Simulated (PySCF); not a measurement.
# C₆H₁₂O₂: geometry, NMR shifts, electronic excitations and core binding energies

What NMR shifts, electronic excitations and core binding energies should C₆H₁₂O₂ (`COC(=O)C(C)(C)C`) show?

Programs: PySCF 2.14.0, with density-fitted response routines of our own. Each step states its level of theory. These are calculated values for one molecule in the gas phase, unless marked as measured. Atoms are numbered from 0 throughout.

## Step 1: The molecule as given

20 atoms, charge 0, multiplicity 1; geometry from: GFN2-xTB.

Bonds of the start (Å): C0–O1 1.42, O1–C2 1.34, C2–O3 1.20, C2–C4 1.52, C4–C5 1.53, C4–C6 1.53, C4–C7 1.53, C0–H8 1.09, C0–H9 1.09, C0–H10 1.09, C5–H11 1.09, C5–H12 1.09, C5–H13 1.09, C6–H14 1.09, C6–H15 1.09, C6–H16 1.09, C7–H17 1.09, C7–H18 1.09, C7–H19 1.09.

## Step 2: Optimising the geometry at PBE0-D3(BJ)/def2-SVP

What the job is given:

```
{"job": {"xc": "PBE0", "basis": "def2-SVP", "d3": "d3bj", "grid": 1, "kind": "geom"}, "charge": 0, "multiplicity": 1}
C      2.850078     0.295007    -0.813648
O      1.612861     0.307266    -0.117659
C      0.548885    -0.142878    -0.797779
O      0.615900    -0.536920    -1.931825
C     -0.720274    -0.084322     0.044948
C     -0.965770     1.372754     0.450509
C     -0.514642    -0.949366     1.292570
C     -1.891834    -0.611539    -0.781357
H      3.107095    -0.723192    -1.113185
H      2.788869     0.918274    -1.708190
H      3.592337     0.689180    -0.123999
H     -1.870105     1.440070     1.051150
H     -1.089595     1.998129    -0.431051
H     -0.128804     1.751094     1.031632
H     -1.410013    -0.924666     1.909397
H     -0.316829    -1.981968     1.013294
H      0.324027    -0.580202     1.876824
H     -2.807411    -0.577426    -0.196365
H     -2.022961    -0.011117    -1.677773
H     -1.706962    -1.637499    -1.089010
```

**Question.** This job is followed by: GIAO PBE0/pcSseg-1 NMR shielding, non-relativistic, gas phase; TDDFT CAM-B3LYP/def2-SVPD, vertical, gas phase, core orbitals frozen in the response; GIAO WP04/pcSseg-1 NMR shielding, non-relativistic, gas phase; delta-SCF UKS SCAN, pcX-2 on the ionised atom, pcseg-1 elsewhere, spin-free X2C. What will the session give for the following? rotational constants (main isotopes); ¹³C shifts against TMS (PBE0/pcSseg-1, means over atoms taken as alike); ¹H shifts against TMS (PBE0/pcSseg-1, means over atoms taken as alike); ¹⁷O shifts against H2O (PBE0/pcSseg-1); lowest singlet (CAM-B3LYP/def2-SVPD); brightest single state of those computed; lowest triplet; vertical ionisation energy (ΔSCF); C1s binding energies, SCAN/pcX-2; O1s binding energies, SCAN/pcX-2; range of the shift of O3.

As calculated:

| quantity | value |
| --- | --- |
| rotational constants (main isotopes) | 3.17, 1.52, 1.34 GHz |
| ¹³C shifts against TMS (PBE0/pcSseg-1, means over atoms taken as alike) | 183.3, 52.1, 38.9, 28.7 ppm |
| ¹H shifts against TMS (PBE0/pcSseg-1, means over atoms taken as alike) | 3.58, 1.14 ppm |
| ¹⁷O shifts against H2O (PBE0/pcSseg-1) | 437.9, 180.6 ppm |
| measured, and computed on the same scale | C4 δ 38.7, 38.9; C5 δ 27.3, 28.7; H11 δ 1.20, 1.14 ppm |
| lowest singlet (CAM-B3LYP/def2-SVPD) | 5.90 eV (210 nm), f = 0.002 |
| brightest single state of those computed | state 3, 8.25 eV, f = 0.099 |
| lowest triplet | 5.37 eV |
| vertical ionisation energy (ΔSCF) | 10.12 eV |
| C1s binding energies, SCAN/pcX-2 | C2 294.08, C0 292.50, C4 290.98, C5 290.55 eV |
| O1s binding energies, SCAN/pcX-2 | O1 539.28, O3 537.45 eV |
| range of the shift of O3 | 423.1 to 437.9 ppm |

**Reading.** The optimisation took 4 steps and gained 0.034 eV; among the close pairs (by a distance rule), C6–H14 changed most, from 1.088 to 1.101 Å. No frequency check was run at this level, so the end point may be a saddle. At PBE0/pcSseg-1: The largest span, 717 ppm, is at O3, where the paramagnetic term is -506 ppm. Against the measured ¹³C shifts the unscaled results are off by 0.8 ppm on average (signed mean +0.8, 2 signals). Vibration, temperature and solvent are missing from the calculation, and it holds one conformer, so part of the miss against the measured shifts is not the functional's. ΔSCF puts the ionisation energy at 10.12 eV, 0.77 eV above −ε(HOMO).

**Sources of the measured values.**

From Pretsch, Buehlmann, Badertscher, Structure Determination of Organic Compounds, 4th ed. (2009), for a solution: ¹³C shift of C4 against TMS 38.7 ppm; ¹³C shift of C5, C6, C7 against TMS 27.3 ppm; ¹H shift of H11, H12, H13, H14, H15 and 4 more against TMS 1.2 ppm.

Time and hardware: 5 timed runs behind this (inputs of 20 atoms) took 49 s to 7.4 min of wall time each (median 1.8 min), on one thread (processor not recorded). Of these: PBE0/pcSseg-1 NMR shielding, 49 s; WP04/pcSseg-1 NMR shielding, 55 s; PBE0-D3(BJ)/def2-SVP geometry optimisation, 1.8 min; TDDFT CAM-B3LYP/def2-SVPD, 7.4 min. The times give a sense of scale, and aren't a controlled comparison.
